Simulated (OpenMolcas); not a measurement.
# Ag⁴⁺ among point charges: CASSCF and CASPT2 levels and susceptibility, part 2 of 2

Aim: the splitting of the states of Ag⁴⁺ in the field of 6 point charges, its lowest levels with spin-orbit coupling and its magnetic susceptibility.

OpenMolcas 26.06; ANO-RCC-VDZP, DKH2, active space 7 electrons in 5 orbitals (4d), orbitals: per spin and parity. Surroundings: 6 point charges of -1.36 e arranged as an octahedron (Oh), 2.05 Å from the ion.

**8. Outcome**

This closing draws on all 2 parts.

| quantity | value |
| --- | --- |
| method | SS-CASPT2, IPEA 0.25, imaginary shift 0.1 (closed shells correlated: 4s 4p) |
| spin-free ground state | 4T1, 3-fold in its orbital part |
| first state of the same spin within the active space | 4T2 at 2970 cm⁻¹ |
| lowest level | 2-fold Γ6, g = 4.96, 4.96, 4.96 |
| next level | 706.2 cm⁻¹ |
| χT at 300 K | 3.94 cm³ K/mol |
| effective moment at 300 K | 5.61 μB |

Cost by method:

| method | time of its own steps | time with the reference |
| --- | --- | --- |
| A. CASSCF | 10 s | 10 s |
| B. SS-CASPT2, IPEA 0.25, imaginary shift 0.1, +4s 4p | 3.4 s | 14 s |

Times are of one thread on a shared host.

**Reading.** The spin-free ground state (4T1) comes to 99 % from free-ion F terms and keeps the highest spin of the shell. χT at 300 K is 3.94, against 1.88 cm³ K/mol for the spin alone, so orbital moment adds to it. An active space of the d shell alone favours high spin; real ions in strong fields can be low spin. A ligand-field fit to the states below 45000 cm-1 gives 10Dq = 3499 cm-1, B = 954 cm-1 and C = 4051 cm-1 (C/B = 4.25), with a deviation of 449 cm-1. CASPT2 does not keep the components of a term degenerate, and the means are used. The field of point charges can differ much from that of real complexes. With metal d orbitals alone active, the gaps between spin states are rough; where two lie within a few thousand cm-1, their order is open. Point charges carry no covalency, so the field is a model and not that of real ligands.

Of two timed runs behind this, the shorter took 3.4 s of wall time and the longer 10 s, on one thread of Arm Neoverse V1. Launch command: `OMP_NUM_THREADS=1 MOLCAS_MEM=1689 MOLCAS_PROJECT=a pymolcas a.inp > a.log`. The machines were shared, so the times are rough.
